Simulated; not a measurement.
# LaIrGe3 (I4mm): melt, quench and glass

What does a liquid and a glass of the formula of LaIrGe3 (I4mm) look like? Random packing, a short run at 2760 K, a quench and a relaxation.

All numbers below are computed with an electronic-structure code (DFT PBE, scalar-relativistic, plane waves, PAW).

### 1 Starting point

The cell holds 15 atoms (Ge9Ir3La3): a = 6.910 Å, b = 6.910 Å, c = 6.910 Å, α = 90.00°, β = 90.00°, γ = 90.00°.

Coordinates:

```xyz
15
Lattice="6.9104 0.0000 0.0000 0.0000 6.9104 0.0000 0.0000 0.0000 6.9104" Properties=species:S:1:pos:R:3 pbc="T T T"
Ge    4.9555    5.9493    4.3494
Ge    4.6048    4.5093    2.2229
Ge    2.4318    3.6168    5.2727
Ge    6.3562    3.1939    0.4750
Ge    6.2507    6.1412    2.6701
Ge    0.4030    1.8341    5.5965
Ge    4.2506    2.6870    0.7016
Ge    6.6450    3.5332    3.7689
Ge    6.2330    0.0013    5.7197
Ir    4.4949    0.7309    3.7572
Ir    2.7447    3.3943    2.9432
Ir    2.3583    6.3313    6.7053
La    0.8857    1.2775    2.8314
La    1.1063    4.8768    1.5321
La    4.6607    4.9573    6.7533
```

The host was relaxed before at PBE: a = 4.476 Å, b = 4.476 Å, c = 10.169 Å, α = 90.00°, β = 90.00°, γ = 90.00° (conventional cell), 20.370 Å³/atom.

### 2 Relaxing the overlaps of the random packing

The input, input.yaml:

```yaml
crystal:
  lattice:
    - [6.9103564704, 0.0, 0.0]
    - [0.0, 6.9103564704, 0.0]
    - [0.0, 0.0, 6.9103564704]
  atoms:
    - { symbol: Ge, position: [0.7171110034, 0.8609193705, 0.6293989134] }
    - { symbol: Ge, position: [0.6663582512, 0.6525463799, 0.3216777507] }
    - { symbol: Ge, position: [0.3519032275, 0.5233932808, 0.7630158263] }
    - { symbol: Ge, position: [0.9198109343, 0.4621836371, 0.0687436425] }
    - { symbol: Ge, position: [0.9045411886, 0.888695757, 0.3863942672] }
    - { symbol: Ge, position: [0.0583248563, 0.2654065348, 0.8098715377] }
    - { symbol: Ge, position: [0.6151050069, 0.3888389363, 0.1015277156] }
    - { symbol: Ge, position: [0.9615931111, 0.5112858883, 0.5454056063] }
    - { symbol: Ge, position: [0.9019821559, 0.0001949807, 0.8277008747] }
    - { symbol: Ir, position: [0.6504555076, 0.1057667943, 0.5437055576] }
    - { symbol: Ir, position: [0.397190455, 0.4911862348, 0.425905677] }
    - { symbol: Ir, position: [0.3412662168, 0.9162104169, 0.9703294875] }
    - { symbol: La, position: [0.1281639958, 0.1848735343, 0.4097394804] }
    - { symbol: La, position: [0.1600981902, 0.7057299165, 0.2217067847] }
    - { symbol: La, position: [0.67444836, 0.7173665204, 0.977272965] }
basis:
  ecutwfc: 420
kpoints:
  mp_grid: { grid: [1, 1, 1] }
hamiltonian:
  xc: pbe
scf:
  occupations: { method: gaussian, width: 0.1 }
  convergence: { dr2_threshold: 0.0001 }
output:
  forces: true
  stress: false
  eigenvalues: true
relax:
  adjacent_minimum: "off"
  f_tol: 0.3
  max_steps: 10
```

On the command line:

```console
$ dft run input.yaml --threads 8 --pin off --max-ram 14336MiB --backend cpu --events-out ev --progress --plain --runs-dir out
```

Output:

```text
Warning: scf.convergence.dr2_threshold = 1e-4 eV is looser than this run's default, which is 1e-7 eV or tighter. The error in the forces grows as the threshold's square root, so leave the key out unless less accurate forces are enough
Warning: RAYON_NUM_THREADS=8 ignored (pool sized by the plan → 8); use --threads N
Engine: dft, aarch64-unknown-linux-gnu
Pseudopotentials: kind: paw
Pseudopotential: Ge, paw, valence charge 14, recommended cutoff 420 eV (normal), Ge.paw
Pseudopotential: Ir, paw, valence charge 17, recommended cutoff 420 eV (normal), Ir.paw
Pseudopotential: La, paw, valence charge 11, recommended cutoff 420 eV (normal), La.paw
Functional definition: PBE
  parameter kappa = 0.804
  parameter beta = 0.06672455060314922
  exchange = pbe_x(kappa = kappa, mu = beta*pi^2/3)
  correlation = pbe_c(beta = beta)
Crystal: 15 atoms, lattice volume = 329.990 Å³
Basis set: ecut = 420 eV, 6451 PW (Γ), exchange–correlation on 96×96×96 points (8 copies of the dense FFT grid, shifted against one another)
Bands: 126, of which v1, the nominal top of the filled ones, is band 105 counted from 1 (104 counted from 0)
Symmetry: 1 space group operations
Space group: P1 (ITA 1), of the structure as read, at distance tolerance 6.9e-5 Å
k-points: 1
Non-local potential: Ge, projectors of the file, l = 0: 2, l = 1: 2, l = 2: 3, l = 3: 1
Non-local potential: Ir, projectors of the file, l = 0: 3, l = 1: 2, l = 2: 2, l = 3: 1
Non-local potential: La, projectors of the file, l = 0: 3, l = 1: 2, l = 2: 2, l = 3: 3
PAW form: soft (Blöchl's): semilocal exchange-correlation on the pseudo side does not see the compensation charge
PAW one-centre angular grid: Ge, 590 points (default); XC on 64 Gauss nodes
PAW one-centre angular grid: Ir, 590 points (default); XC on 64 Gauss nodes
PAW one-centre angular grid: La, 590 points (default); XC on 64 Gauss nodes
Initial density: superposition of atomic densities (neutral atoms: chi_scale 0, normalization atom), corrected by the library's trained network
Initial wavefunctions: pseudopotential atomic-orbital guess
Functional: x = pbe(κ = 0.804, μ = 0.2195149727645171), c = pbe(β = 0.06672455060314922)
SCF iter   1: F=—  HF=-93192.284567 eV  |F-HF|=—  |Δ(HF+E_count)|=         —  Δρ=1.66e-2  dr2=2.43e0  ethr=1.77e-3  ⟨swp⟩=6.0  Hψ=447  notcnv=0
preconditioner: auto → LDOS  [insulator: Δε(μ)=0.108 eV  Ē_g=17.565 eV  σ=0.100 eV  W_gap=0.56  n_scr=80 (ndim 8)  ℏωp=27.4 eV  f_vac=0.027  D(μ)=16.86/eV (n_scr^D=170)  ε∞_Penn≈3.4  β→1.0]
SCF iter   2: F=—  HF=-93191.996025 eV  |F-HF|=—  |Δ(HF+E_count)|=   2.89e-1  Δρ=1.04e-2  dr2=4.86e-1  ethr=1.16e-3  ⟨swp⟩=3.0  Hψ=189  notcnv=0  defer=13
SCF iter   3: F=—  HF=-93191.951846 eV  |F-HF|=—  |Δ(HF+E_count)|=   4.42e-2  Δρ=5.59e-3  dr2=3.28e-1  ethr=2.31e-4  ⟨swp⟩=2.0  Hψ=226  notcnv=0  defer=13
SCF iter   4: F=—  HF=-93191.924581 eV  |F-HF|=—  |Δ(HF+E_count)|=   2.73e-2  Δρ=3.00e-3  dr2=8.68e-2  ethr=1.56e-4  ⟨swp⟩=2.0  Hψ=124  notcnv=0  defer=13
SCF iter   5: F=—  HF=-93191.914754 eV  |F-HF|=—  |Δ(HF+E_count)|=   9.83e-3  Δρ=1.47e-3  dr2=2.23e-2  ethr=4.13e-5  ⟨swp⟩=2.0  Hψ=127  notcnv=0  defer=13
SCF iter   6: F=—  HF=-93191.912611 eV  |F-HF|=—  |Δ(HF+E_count)|=   2.14e-3  Δρ=7.62e-4  dr2=4.82e-3  ethr=1.06e-5  ⟨swp⟩=2.0  Hψ=141  notcnv=0  defer=13
SCF iter   7: F=—  HF=-93191.912144 eV  |F-HF|=—  |Δ(HF+E_count)|=   4.67e-4  Δρ=4.97e-4  dr2=2.15e-3  ethr=2.29e-6  ⟨swp⟩=2.0  Hψ=199  notcnv=0  defer=13
SCF iter   8: F=—  HF=-93191.911945 eV  |F-HF|=—  |Δ(HF+E_count)|=   2.00e-4  Δρ=3.08e-4  dr2=7.91e-4  ethr=1.03e-6  ⟨swp⟩=2.0  Hψ=145  notcnv=0  defer=13
SCF iter   9: F=—  HF=-93191.911871 eV  |F-HF|=—  |Δ(HF+E_count)|=   7.32e-5  Δρ=1.59e-4  dr2=1.54e-4  ethr=3.77e-7  ⟨swp⟩=2.0  Hψ=150  notcnv=0  defer=13
SCF iter  10: F=-93191.911823 eV  HF=-93191.911866 eV  |F-HF|=4.35e-5  |Δ(HF+E_count)|=   4.95e-6  Δρ=8.90e-5  dr2=5.63e-5  ethr=4.76e-8  ⟨swp⟩=10.0  Hψ=689  notcnv=0
SCF 1 converged in 10 iterations: F = -93191.911823 eV  dr2 = 5.63e-5
relax step   1: F+E_penalty+E_count = -93191.91182280 eV  Δ(F+E_penalty+E_count) = +0.000e0 eV  max|allowed force component| = 2.206e1 eV/Å  Δτ_max = 0.0000 Å  (10 SCF iters, accepted)
[... 14 lines left out ...]
relax step   2: F+E_penalty+E_count = -93199.97176266 eV  Δ(F+E_penalty+E_count) = -8.060e0 eV  max|allowed force component| = 4.533e0 eV/Å  Δτ_max = 0.1913 Å  (9 SCF iters, accepted)
[... 23 lines left out ...]
relax step   4: F+E_penalty+E_count = -93208.29925996 eV  Δ(F+E_penalty+E_count) = -3.226e0 eV  max|allowed force component| = 2.235e0 eV/Å  Δτ_max = 0.1949 Å  (8 SCF iters, accepted)
[... 1 line left out ...]
relax step   6: F+E_penalty+E_count = -93212.36236723 eV  Δ(F+E_penalty+E_count) = -1.698e0 eV  max|allowed force component| = 1.469e0 eV/Å  Δτ_max = 0.2000 Å  (6 SCF iters, accepted)
[... 1 line left out ...]
relax step   8: F+E_penalty+E_count = -93215.50661034 eV  Δ(F+E_penalty+E_count) = -1.647e0 eV  max|allowed force component| = 1.549e0 eV/Å  Δτ_max = 0.1950 Å  (6 SCF iters, accepted)
[... 20 lines left out ...]
relax step  10: F+E_penalty+E_count = -93217.58295947 eV  Δ(F+E_penalty+E_count) = -7.021e-1 eV  max|allowed force component| = 7.753e-1 eV/Å  Δτ_max = 0.1950 Å  (6 SCF iters, accepted)
Step failed. What follows is not a result of the run: it is the report of the last solve that finished, which converged after 6 SCF iterations.
Free energy (F): -93217.582959 eV
Harris-Foulkes:  -93217.582961 eV  (|F-HF|=1.91e-6)
Internal energy: -93217.582933 eV  (E = F + TS)
E sigma→0 (E₀):  -93217.582946 eV
Entropy (-TS):   -0.000026 eV (-0.002 meV/atom)
Fermi energy:    12.400428 eV
--- Per-component energies (eV) ---
  E_band       = -1830.093630
  E_kinetic    = 3451.820201
  E_local      = -28989.981201  (includes V_loc(G=0)·N_el)
  E_nonlocal   = 4268.086573
  E_hartree    = 12527.281338
  E_xc         = -1904.139396
  E_vxc        = -1926.874959  (∫ρ·V_xc dr)
  E_paw        = -62091.639849  (= ΣΔE_a)
  E_vpaw       = -3687.827613  (= ΣTr[D̂ρ^β])
  E_aug_tail   = 0.002981  (compensation charges beyond the density's cutoff)
  E_ewald      = -20479.013581
  E_smearing   = -0.000026  (= −TS)
  E_closure    = 0.000000  (closes the sum)
  Σ components = -93217.582959   (vs F -93217.582959, Δ=0.00e0)
--- Forces (eV/Å), atoms counted from 1 ---
  atom   1  Ge     0.03821998     0.77533507    -0.01120073
  atom   2  Ge    -0.00980707     0.03943980     0.31361816
  atom   3  Ge     0.20102461    -0.31930210    -0.13439256
  atom   4  Ge     0.12251913    -0.18882972     0.05767455
  atom   5  Ge     0.15879544    -0.40269825    -0.09502309
  atom   6  Ge     0.00127691     0.01970033    -0.09636997
  atom   7  Ge    -0.37157132     0.23667798     0.11215409
  atom   8  Ge    -0.29522773     0.05739575    -0.05822781
  atom   9  Ge    -0.05961048     0.18242922     0.10960554
  atom  10  Ir     0.12754421    -0.01759911     0.24892037
  atom  11  Ir     0.75142175     0.17120613    -0.30680204
  atom  12  Ir     0.05449315    -0.12511785    -0.12383261
  atom  13  La    -0.26269312    -0.29303973     0.10468503
  atom  14  La    -0.26017568    -0.02683591    -0.06447091
  atom  15  La    -0.19629729    -0.10858473    -0.05609503
  max |Σ_I F_I| component: 2.43e-4 eV/Å
--- Band table (eV) ---
[... 1 line left out ...]
End of that report.
Error: geometry relaxation did not converge after 10 steps: max|allowed force component| = 7.75e-1 eV/Å (threshold 3.0e-1). Raise `relax.max_steps` over both its present limit and 10, loosen `relax.f_tol`, or start from a geometry closer to equilibrium. Where this run's directory can be resumed (`checkpoint.write`), a resume goes on for up to `relax.max_steps` more
```

Run time: 10 s. Hardware: 8 threads of Arm Neoverse V1, shared host; peak memory 0.54 GiB.

Relaxation path:

```csv
step,energy from step 1 (eV/cell),largest force component (eV/Å)
1,0.0000,22.0551
2,-8.0599,4.5329
3,-13.1612,3.3594
4,-16.3874,2.2351
5,-18.7524,1.7101
6,-20.4505,1.4691
7,-21.9474,1.4895
8,-23.5948,1.5486
9,-24.9691,1.0999
10,-25.6711,0.7753
```

Step 1 is the start. It did not converge within 10 steps.


### 3 The hot run at 2760 K

The input, input.yaml:

```yaml
crystal:
  lattice:
    - [6.9103564704, 0.0, 0.0]
    - [0.0, 6.9103564704, 0.0]
    - [0.0, 0.0, 6.9103564704]
  atoms:
    - { symbol: Ge, position: [0.5896134327, 0.9483406577, 0.6779166922] }
    - { symbol: Ge, position: [0.6923241978, 0.6205384655, 0.4748286162] }
    - { symbol: Ge, position: [0.4330303383, 0.4547266141, 0.7405037673] }
    - { symbol: Ge, position: [0.8673154599, 0.3263297646, 0.1217795353] }
    - { symbol: Ge, position: [0.8655877632, 0.9445315923, 0.354130067] }
    - { symbol: Ge, position: [0.1027310245, 0.307345071, 0.8169853501] }
    - { symbol: Ge, position: [0.5177556347, 0.2741233405, 0.128323192] }
    - { symbol: Ge, position: [1.0403121794, 0.5203031154, 0.5273370506] }
    - { symbol: Ge, position: [0.930041457, -0.0088543913, 0.8329600687] }
    - { symbol: Ir, position: [0.6818850837, 0.2253880833, 0.4512814952] }
    - { symbol: Ir, position: [0.3566057714, 0.5088100759, 0.3999178641] }
    - { symbol: Ir, position: [0.3355961462, 1.0379280766, 0.9496277114] }
    - { symbol: La, position: [0.2555106973, 0.093533525, 0.4279346533] }
    - { symbol: La, position: [0.1546037465, 0.6952473466, 0.0632177228] }
    - { symbol: La, position: [0.6254395151, 0.7263066705, 1.0356525066] }
basis:
  ecutwfc: 420
kpoints:
  mp_grid: { grid: [1, 1, 1] }
hamiltonian:
  xc: pbe
scf:
  occupations: { method: gaussian, width: 0.1 }
  convergence: { dr2_threshold: 1.0e-06 }
output:
  forces: true
  stress: true
  eigenvalues: true
md:
  timestep: 3.0
  n_steps: 240
  ensemble: nvt_langevin
  friction: 0.04
  temperature: 2760
  initial_velocities: maxwell_boltzmann
  seed: 170839
```

On the command line:

```console
$ dft run input.yaml --threads 8 --pin off --max-ram 14336MiB --backend cpu --events-out ev --progress --plain --runs-dir out
```

Output, cut to the lines that bear on the results:

```text
Warning: md: disabling space-group detection — thermal motion breaks the input geometry's symmetry, so no spatial operation reduces the k-mesh or symmetrises the density; time reversal is kept, so that k and −k are solved as one point where they differ and the mesh holds both, and exact [...]
Warning: scf.convergence.dr2_threshold = 1e-6 eV is looser than this run's default, which is 1e-7 eV or tighter. The error in the forces grows as the threshold's square root, so leave the key out unless less accurate forces are enough
Warning: output.stress: scf.convergence.dr2_threshold = 1e-6 eV is looser than the 1.5e-9 eV advised for a printed stress (1e-10 eV for each atom of the cell: 15). What an SCF threshold leaves in a stress goes as its square root, and in the free energy as the threshold itself, and one [...]
Warning: RAYON_NUM_THREADS=8 ignored (pool sized by the plan → 8); use --threads N
[...]
SCF iter   1: F=—  HF=-93217.716036 eV  |F-HF|=—  |Δ(HF+E_count)|=         —  Δρ=1.31e-2  dr2=6.40e-1  ethr=1.77e-3  ⟨swp⟩=6.0  Hψ=418  notcnv=0
[...]
md step     0: t =     0.00 fs  T =  2576.0 K  F+E_penalty+E_count = -93217.58296205 eV  E_kin = 4.994606 eV  P_inst = 2.7677 GPa  (8 SCF iters)
[...]
md step    10: t =    30.00 fs  T =  2498.3 K  F+E_penalty+E_count = -93215.05659009 eV  E_kin = 4.843938 eV  P_inst = 6.4618 GPa  (8 SCF iters)
[...]
md step    20: t =    60.00 fs  T =  2838.5 K  F+E_penalty+E_count = -93214.78297677 eV  E_kin = 5.503538 eV  P_inst = 6.6832 GPa  (9 SCF iters)
[...]
md step    30: t =    90.00 fs  T =  2231.0 K  F+E_penalty+E_count = -93215.01743883 eV  E_kin = 4.325675 eV  P_inst = 4.6576 GPa  (6 SCF iters)
[...]
md step    40: t =   120.00 fs  T =  2855.7 K  F+E_penalty+E_count = -93214.62046394 eV  E_kin = 5.536993 eV  P_inst = 6.6629 GPa  (8 SCF iters)
md step    41: t =   123.00 fs  T =  2776.1 K  F+E_penalty+E_count = -93214.29346974 eV  E_kin = 5.382592 eV  P_inst = 7.1314 GPa  (7 SCF iters)
```

### 4 The output, continued: melt, thermostat set to 2760 K

Output, continued, cut to the lines that bear on the results:

```text
md step    42: t =   126.00 fs  T =  3061.4 K  F+E_penalty+E_count = -93213.97576354 eV  E_kin = 5.935769 eV  P_inst = 7.8114 GPa  (6 SCF iters)
[...]
md step    71: t =   213.00 fs  T =  2929.1 K  F+E_penalty+E_count = -93214.00875182 eV  E_kin = 5.679276 eV  P_inst = 7.7205 GPa  (5 SCF iters)
[...]
md step   100: t =   300.00 fs  T =  3255.2 K  F+E_penalty+E_count = -93213.80079479 eV  E_kin = 6.311556 eV  P_inst = 6.3068 GPa  (6 SCF iters)
[...]
md step   158: t =   474.00 fs  T =  2780.3 K  F+E_penalty+E_count = -93213.98583053 eV  E_kin = 5.390678 eV  P_inst = 6.8389 GPa  (5 SCF iters)
md step   159: t =   477.00 fs  T =  2746.2 K  F+E_penalty+E_count = -93214.12358687 eV  E_kin = 5.324582 eV  P_inst = 6.5178 GPa  (5 SCF iters)
md step   160: t =   480.00 fs  T =  2745.3 K  F+E_penalty+E_count = -93214.17349337 eV  E_kin = 5.322833 eV  P_inst = 6.3398 GPa  (6 SCF iters)
```

### 5 The output, continued: melt, thermostat set to 2760 K

Output, continued, cut to the lines that bear on the results:

```text
md step   161: t =   483.00 fs  T =  3061.3 K  F+E_penalty+E_count = -93214.18435831 eV  E_kin = 5.935637 eV  P_inst = 6.4041 GPa  (5 SCF iters)
[...]
md step   181: t =   543.00 fs  T =  1844.4 K  F+E_penalty+E_count = -93214.14426209 eV  E_kin = 3.576160 eV  P_inst = 4.4698 GPa  (6 SCF iters)
[...]
md step   201: t =   603.00 fs  T =  2634.2 K  F+E_penalty+E_count = -93215.33098567 eV  E_kin = 5.107503 eV  P_inst = 4.1314 GPa  (5 SCF iters)
[...]
  atom   7  Ge     0.72227134     1.45113658     2.06120714
  atom   8  Ge    -2.42953889    -0.70178225     0.17266582
[...]
--- Stress (GPa, compression-positive) ---
       11.052224       0.749182       1.685006
        0.749183       4.986839      -3.707203
        1.685005      -3.707203       5.717791
  P = ⅓ Tr σ = 7.2523 GPa (72.523 kbar)
--- Band table (eV) ---
[...]
--- MD trajectory: 240 steps, t = 0.0 → 720.0 fs ---
  final state: T = 3704.2 K   F+E_penalty+E_count = -93213.40690985 eV   E_kin = 7.182005 eV
```

Wall time 3.5 min (8 threads of Arm Neoverse V1, shared host); peak memory 0.55 GiB.

### 6 What the atoms did

One step in 13; energies are changes from step 0; msd is the mean square displacement from the start, the centre of mass held:

```csv
time (fs),T (K),potential energy change (meV/atom),pressure (GPa),msd Ge (Å²),msd La (Å²),msd Ir (Å²)
0.0,2576,0.0,2.8,0.000,0.000,0.000
39.0,2403,181.3,6.7,0.063,0.071,0.026
78.0,3008,195.1,6.1,0.119,0.082,0.035
117.0,2708,178.5,6.0,0.179,0.117,0.051
156.0,2271,304.1,7.9,0.262,0.112,0.093
195.0,3089,275.5,9.0,0.256,0.044,0.072
234.0,3049,217.3,6.0,0.301,0.067,0.074
273.0,2992,252.3,6.7,0.316,0.074,0.144
312.0,3439,183.5,4.7,0.300,0.081,0.111
351.0,2140,199.4,4.5,0.260,0.083,0.080
390.0,2502,277.6,7.1,0.245,0.110,0.064
429.0,3300,188.0,4.5,0.286,0.195,0.038
468.0,2909,264.4,7.6,0.335,0.339,0.022
507.0,3095,258.2,5.6,0.407,0.364,0.067
546.0,2427,227.1,4.8,0.516,0.394,0.080
585.0,1816,154.9,3.6,0.530,0.515,0.129
624.0,2910,152.3,5.3,0.627,0.525,0.103
663.0,2703,249.7,7.9,0.719,0.583,0.171
702.0,2988,247.2,8.3,0.740,0.533,0.176
720.0,3704,278.4,9.6,0.808,0.514,0.206
```

time (fs), T (K) and a bar:
```
      0.0       2576 ########
     30.0       2498 #######
     63.0       2812 ###########
     93.0       2107 #
    126.0       3061 ##############
    156.0       2271 ###
    189.0       3611 ######################
    219.0       2602 ########
    249.0       2659 #########
    282.0       3164 ################
    312.0       3439 ####################
    345.0       2023 
    375.0       2527 #######
    408.0       2732 ##########
    438.0       3073 ##############
    471.0       2454 ######
    501.0       3543 #####################
    531.0       2037 
    564.0       2473 ######
    594.0       2652 #########
    627.0       3464 ####################
    657.0       2522 #######
    690.0       4196 ##############################
    720.0       3704 #######################
```

Bonds that form or break, judged by distance (formed within 1.15 times the sum of covalent radii and held on average over 12 fs, broken when stretched by half; pairs already stretched at the start don't count as bonds):

```csv
time (fs),bond,event
168.0,Ge4–Ge8,forms
216.0,Ge1–Ge3,forms
369.0,Ge4–Ge8,breaks
384.0,Ge4–Ge5,forms
612.0,Ge8–Ge9,forms
612.0,Ge6–Ge8,breaks
666.0,Ge2–Ge3,breaks
```

Pair distribution over the second half of the run:

```
r (Å)  g Ge–Ge  g Ge–Ir  g Ge–La
 0.68     0.00     0.00     0.00
 0.84     0.00     0.00     0.00
 1.00     0.00     0.00     0.00
 1.16     0.00     0.00     0.00
 1.32     0.00     0.00     0.00
 1.48     0.00     0.00     0.00
 1.64     0.00     0.00     0.00
 1.80     0.00     0.00     0.00
 1.96     0.01     0.00     0.00
 2.12     0.11     0.49     0.00
 2.28     0.89     2.92     0.00
 2.44     1.47     3.91     0.00
 2.60     1.61     2.84     0.18
 2.76     1.58     1.54     1.02
 2.92     1.51     0.72     1.90
 3.08     1.31     0.88     2.27
 3.24     1.31     0.79     2.21
 3.40     1.35     0.82     2.07
```

First peaks of g(r) (not always the tallest), and, where a minimum follows, the mean number of second-named atoms round a first-named one up to the next minimum:

| pair | peak (Å) | height | minimum (Å) | neighbours |
| --- | --- | --- | --- | --- |
| Ge–Ge | 2.68 | 1.7 | - | - |
| Ge–Ir | 2.44 | 3.9 | 2.92 | 1.4 |

[end of part 1 of 4]
